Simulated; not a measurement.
# Al₂Cu: a line through an energy map, part 2 of 2

Aim: follow the energy of Al₂Cu (Fm-3m, No. 225; 3 atoms in the cell) along one coordinate, lattice constant c, with the other held at lattice constant a (and b) = 5.802 Å.

DFT LDA, scalar-relativistic, plane waves, PAW. Earlier steps stand in the parts before.

## 8. Changing settings: occupations.method cold, occupations.width 0.3, dr2_threshold 1.0e-09

Contents of input.yaml:

```yaml
crystal:
  lattice:
    - [-2.0514581936, 2.0514581936, 2.88235]
    - [2.0514581936, -2.0514581936, 2.88235]
    - [2.0514581936, 2.0514581936, -2.88235]
  atoms:
    - { symbol: Al, position: [0.75, 0.25, 0.5] }
    - { symbol: Al, position: [0.25, 0.75, 0.5] }
    - { symbol: Cu, position: [0.5, 0.5, 0.0] }
basis:
  ecutwfc: 520.0
kpoints:
  mp_grid: { grid: [14, 14, 14] }
hamiltonian:
  xc: lda
  pseudopotentials: { kind: paw, paw: { folder: soft_1 } }
scf:
  occupations: { method: cold, width: 0.3 }
  convergence: { dr2_threshold: 1.0e-09 }
output:
  forces: true
  eigenvalues: true
  stress: true
```

Launch:

```
$ dft run input.yaml --threads 2 --pin off --max-ram 4096MiB --backend cpu --events-out ev --progress --plain --runs-dir out
```

The program printed, shortened:

```text
Warning: <dir> the record states the generating functional pbe (its physics header spells it `PBE`), which answers neither for hamiltonian.xc's functional nor for the lda family's — results may be inconsistent (PPs are generated against a specific XC)
[...]
Warning: output.stress: scf.convergence.dr2_threshold = 1e-9 eV is looser than the 3e-10 eV advised for a printed stress (1e-10 eV for each atom of the cell: 3). What an SCF threshold leaves in a stress goes as its square root, and in the free energy as the threshold itself, and one [...]
Warning: RAYON_NUM_THREADS=2 ignored (pool sized by the plan → 2); use --threads N
[...]
Pseudopotentials: kind: paw
Pseudopotential: Al, paw, valence charge 3, recommended cutoff 420 eV (normal), <dir>
Pseudopotential: Cu, paw, valence charge 19, recommended cutoff 420 eV (normal), <dir>
Functional definition: SPW92
[...]
Crystal: 3 atoms, lattice volume = 48.521 Å³
Basis set: ecut = 520 eV, 1323 PW (Γ)
Bands: 17, of which v1, the nominal top of the filled ones, is band 13 counted from 1 (12 counted from 0)
Symmetry: 16 space group operations
[...]
SCF iter  11: F=-7582.056178 eV  HF=-7582.056178 eV  |F-HF|=3.73e-11  |Δ(HF+E_count)|=  5.68e-10  S|Δr|=    0.00e0  Δρ=3.37e-7  dr2=4.19e-11  ethr=4.00e-12  ⟨swp⟩=4.7  Hψ=14109  notcnv=0
[...]
SCF converged after 11 iterations
Stability not checked: this state was not tested for a lower state beside it, because cold or Methfessel-Paxton smearing, or corrected tetrahedra, fill the levels in a way that the test cannot read (fill_not_monotonic; see scf.lower_state_search)
Free energy (F): -7582.056178 eV
[...]
E sigma→0 (E₀):  -7582.056813 eV
Entropy (-TS):   0.001904 eV (0.635 meV/atom)
Fermi energy:    8.696536 eV
[...]
--- Forces (eV/Å), atoms counted from 1 ---
  atom   1  Al     0.00000000     0.00000000     0.00000000
  atom   2  Al     0.00000000    -0.00000000     0.00000000
  atom   3  Cu    -0.00000000    -0.00000000    -0.00000000
[...]
--- Stress (GPa, compression-positive) ---
       -6.250329       0.000000       0.000000
        0.000000      -6.250329       0.000000
       -0.000000       0.000000      -5.629476
  P = ⅓ Tr σ = -6.0434 GPa (-60.434 kbar)
--- Band table (eV; the first three rows and the last of 244) ---
  k-point 0: bands = ["-104.2858", "-62.0805", "-62.0805", "-62.0770", "-1.3934", "4.1758", "4.1825", "4.1825", "4.7393", "4.7495", "11.5191", "11.5647", "11.5647", "11.5914", "11.5914", "11.6134", "12.5495"]
[...]
```

Wall time 16 s (2 threads of Arm Neoverse N1, shared host); peak memory 0.47 GiB.

```tsv
run	ending	energy change	pressure (GPa)	gap (eV)	force (eV/Å)	cycles	time
step 7	converged	0	-6.0	0.00	0.00	9	21 s
variant	converged	-0.5 meV/atom (σ→0)	-6.0	0.00	0.00	11	16 s
```

Changing the smearing and convergence setting moves the energy by -0.5 meV/atom (σ→0 values).

## 9. Grid point (5.802 Å, 5.859 Å)

Contents of input.yaml:

```yaml
crystal:
  lattice:
    - [-2.0514581936, 2.0514581936, 2.9296]
    - [2.0514581936, -2.0514581936, 2.9296]
    - [2.0514581936, 2.0514581936, -2.9296]
  atoms:
    - { symbol: Al, position: [0.75, 0.25, 0.5] }
    - { symbol: Al, position: [0.25, 0.75, 0.5] }
    - { symbol: Cu, position: [0.5, 0.5, 0.0] }
basis:
  ecutwfc: 520.0
kpoints:
  mp_grid: { grid: [14, 14, 14] }
hamiltonian:
  xc: lda
  pseudopotentials: { kind: paw, paw: { folder: soft_1 } }
scf:
  occupations: { method: gaussian, width: 0.15 }
output:
  forces: true
  stress: true
  eigenvalues: true
```

Launch:

```
$ dft run input.yaml --threads 2 --pin off --max-ram 4096MiB --backend cpu --events-out ev --progress --plain --runs-dir out
```

The program printed, shortened:

```text
[...]
SCF converged after 9 iterations
Free energy (F): -7582.027086 eV
[...]
E sigma→0 (E₀):  -7582.021526 eV
Entropy (-TS):   -0.011121 eV (-3.707 meV/atom)
Fermi energy:    8.507422 eV
[...]
--- Forces (eV/Å), atoms counted from 1 ---
  atom   1  Al    -0.00000000    -0.00000000     0.00000000
  atom   2  Al    -0.00000000    -0.00000000     0.00000000
  atom   3  Cu    -0.00000000     0.00000000     0.00000000
[...]
--- Stress (GPa, compression-positive) ---
       -7.069439       0.000000      -0.000000
        0.000000      -7.069439       0.000000
        0.000000       0.000000      -7.864473
  P = ⅓ Tr σ = -7.3345 GPa (-73.345 kbar)
--- Band table (eV; the first three rows and the last of 244) ---
  k-point 0: bands = ["-104.4306", "-62.2276", "-62.2227", "-62.2227", "-1.4857", "4.0471", "4.0471", "4.0566", "4.5983", "4.6130", "11.2901", "11.2901", "11.3364", "11.3971", "11.4102", "11.4102", "12.1932"]
[...]
```

Run time: 16 s. Hardware: 2 threads of Arm Neoverse N1, shared host; peak memory 0.48 GiB.

That is 31 meV/atom from the zero.

## 10. Changed: occupations.width 0.05

Changes to input.yaml since step 9:

```diff
@@ -17,6 +17,6 @@
 scf:
-  occupations: { method: gaussian, width: 0.15 }
+  occupations: { method: gaussian, width: 0.05 }
 output:
   forces: true
+  eigenvalues: true
   stress: true
-  eigenvalues: true
```

Launch:

```
$ dft run input.yaml --threads 2 --pin off --max-ram 4096MiB --backend cpu --events-out ev --progress --plain --runs-dir out
```

The program printed, shortened:

```text
Warning: <dir> the record states the generating functional pbe (its physics header spells it `PBE`), which answers neither for hamiltonian.xc's functional nor for the lda family's — results may be inconsistent (PPs are generated against a specific XC)
[...]
Warning: RAYON_NUM_THREADS=2 ignored (pool sized by the plan → 2); use --threads N
[...]
Pseudopotentials: kind: paw
Pseudopotential: Al, paw, valence charge 3, recommended cutoff 420 eV (normal), <dir>
Pseudopotential: Cu, paw, valence charge 19, recommended cutoff 420 eV (normal), <dir>
Functional definition: SPW92
[...]
Crystal: 3 atoms, lattice volume = 49.317 Å³
Basis set: ecut = 520 eV, 1363 PW (Γ)
Bands: 17, of which v1, the nominal top of the filled ones, is band 13 counted from 1 (12 counted from 0)
Symmetry: 16 space group operations
Space group: I4/mmm (ITA 139), of the structure as read, at distance tolerance 3.7e-5 Å
k-points: 244 of 2744
[...]
SCF iter   1: F=—  HF=-7585.612180 eV  |F-HF|=—  |Δ(HF+E_count)|=         —  Δρ=3.31e-1  dr2=3.67e1  ethr=3.10e-3  ⟨swp⟩=5.5  Hψ=20768  notcnv=0
[...]
SCF iter   9: F=-7582.021670 eV  HF=-7582.021670 eV  |F-HF|=6.25e-8  |Δ(HF+E_count)|=   3.18e-8  Δρ=8.46e-6  dr2=6.78e-8  ethr=4.00e-10  ⟨swp⟩=6.4  Hψ=20102  notcnv=0
[...]
SCF converged after 9 iterations
Free energy (F): -7582.021670 eV
[...]
E sigma→0 (E₀):  -7582.020871 eV
Entropy (-TS):   -0.001599 eV (-0.533 meV/atom)
Fermi energy:    8.512088 eV
[...]
--- Forces (eV/Å), atoms counted from 1 ---
  atom   1  Al     0.00000000    -0.00000000     0.00000000
  atom   2  Al     0.00000000    -0.00000000     0.00000000
  atom   3  Cu    -0.00000000     0.00000000     0.00000000
[...]
--- Stress (GPa, compression-positive) ---
       -7.096135      -0.000000      -0.000000
       -0.000000      -7.096135       0.000000
        0.000000      -0.000000      -7.880532
  P = ⅓ Tr σ = -7.3576 GPa (-73.576 kbar)
--- Band table (eV; the first three rows and the last of 244) ---
  k-point 0: bands = ["-104.4315", "-62.2285", "-62.2236", "-62.2236", "-1.4858", "4.0463", "4.0463", "4.0560", "4.5976", "4.6124", "11.2898", "11.2899", "11.3362", "11.3970", "11.4101", "11.4101", "12.1932"]
[...]
```

Wall time 15 s (2 threads of Arm Neoverse N1, shared host); peak memory 0.48 GiB.

```tsv
run	ending	energy change	pressure (GPa)	gap (eV)	force (eV/Å)	cycles	time
step 9	converged	0	-7.3	0.00	0.00	9	16 s
variant	converged	+0.2 meV/atom (σ→0)	-7.4	0.00	0.00	9	15 s
```

Changing the smearing hardly moves the energy: +0.2 meV/atom.

## 11. The run at (5.802 Å, 5.954 Å)

Changes to input.yaml since step 9:

```diff
@@ -2,5 +2,5 @@
   lattice:
-    - [-2.0514581936, 2.0514581936, 2.9296]
-    - [2.0514581936, -2.0514581936, 2.9296]
-    - [2.0514581936, 2.0514581936, -2.9296]
+    - [-2.0514581936, 2.0514581936, 2.97685]
+    - [2.0514581936, -2.0514581936, 2.97685]
+    - [2.0514581936, 2.0514581936, -2.97685]
   atoms:
```

Launch:

```
$ dft run input.yaml --threads 2 --pin off --max-ram 4096MiB --backend cpu --events-out ev --progress --plain --runs-dir out
```

The program printed, shortened:

```text
[...]
SCF converged after 9 iterations
Free energy (F): -7581.983155 eV
[...]
E sigma→0 (E₀):  -7581.977776 eV
Entropy (-TS):   -0.010757 eV (-3.586 meV/atom)
Fermi energy:    8.321486 eV
[...]
--- Forces (eV/Å), atoms counted from 1 ---
  atom   1  Al     0.00000000     0.00000000     0.00000000
  atom   2  Al     0.00000000     0.00000000     0.00000000
  atom   3  Cu     0.00000000    -0.00000000     0.00000000
[...]
--- Stress (GPa, compression-positive) ---
       -7.802814       0.000000       0.000000
        0.000000      -7.802814      -0.000000
        0.000000       0.000000      -9.798483
  P = ⅓ Tr σ = -8.4680 GPa (-84.680 kbar)
--- Band table (eV; the first three rows and the last of 244) ---
  k-point 0: bands = ["-104.5676", "-62.3699", "-62.3575", "-62.3575", "-1.5757", "3.9191", "3.9191", "3.9437", "4.4546", "4.4927", "11.0000", "11.0000", "11.0635", "11.2622", "11.2622", "11.2798", "11.8508"]
[...]
```

Wall time 16 s (2 threads of Arm Neoverse N1, shared host); peak memory 0.49 GiB.

On the map this point reads 46 meV/atom.

## 12. The line in numbers

This closing draws on all 2 parts.

| lattice constant c (Å) | step | energy (meV/atom) | slope (meV/atom per Å) | pressure (GPa) |
| --- | --- | --- | --- | --- |
| 5.387 | 3 | 21 | −128 | 1.0 |
| 5.481 | 4 | 13 | −59 | −1.1 |
| 5.576 | 5 | 10 | 1 | −2.9 |
| 5.670 | 6 | 12 | 54 | −4.6 |
| 5.765 | 7 | 20 | 99 | −6.0 |
| 5.859 | 9 | 31 | 138 | −7.3 |
| 5.954 | 11 | 46 | 172 | −8.5 |

Energies count from the relaxed crystal. Slopes come from the forces (and the stress, where the cell changes), not from differences of energies.

```tsv
run	outcome
step 8, run with occupations.method cold, occupations.width 0.3, dr2_threshold 1.0e-09 (against step 7)	-0.5 meV/atom
step 10, run with occupations.width 0.05 (against step 9)	+0.2 meV/atom
```

**Reading.** Of the points computed the energy is lowest at 5.576 Å, 10 meV/atom from the zero. A fit to energies and slopes at the lowest point and its two neighbours puts the minimum at 5.5748 Å, with a curvature of about 590 meV/atom per Å². The highest point computed, at 5.954 Å, lies 36 meV/atom above the lowest. This is one cut through a surface in two coordinates; the map's lowest point lies off it.
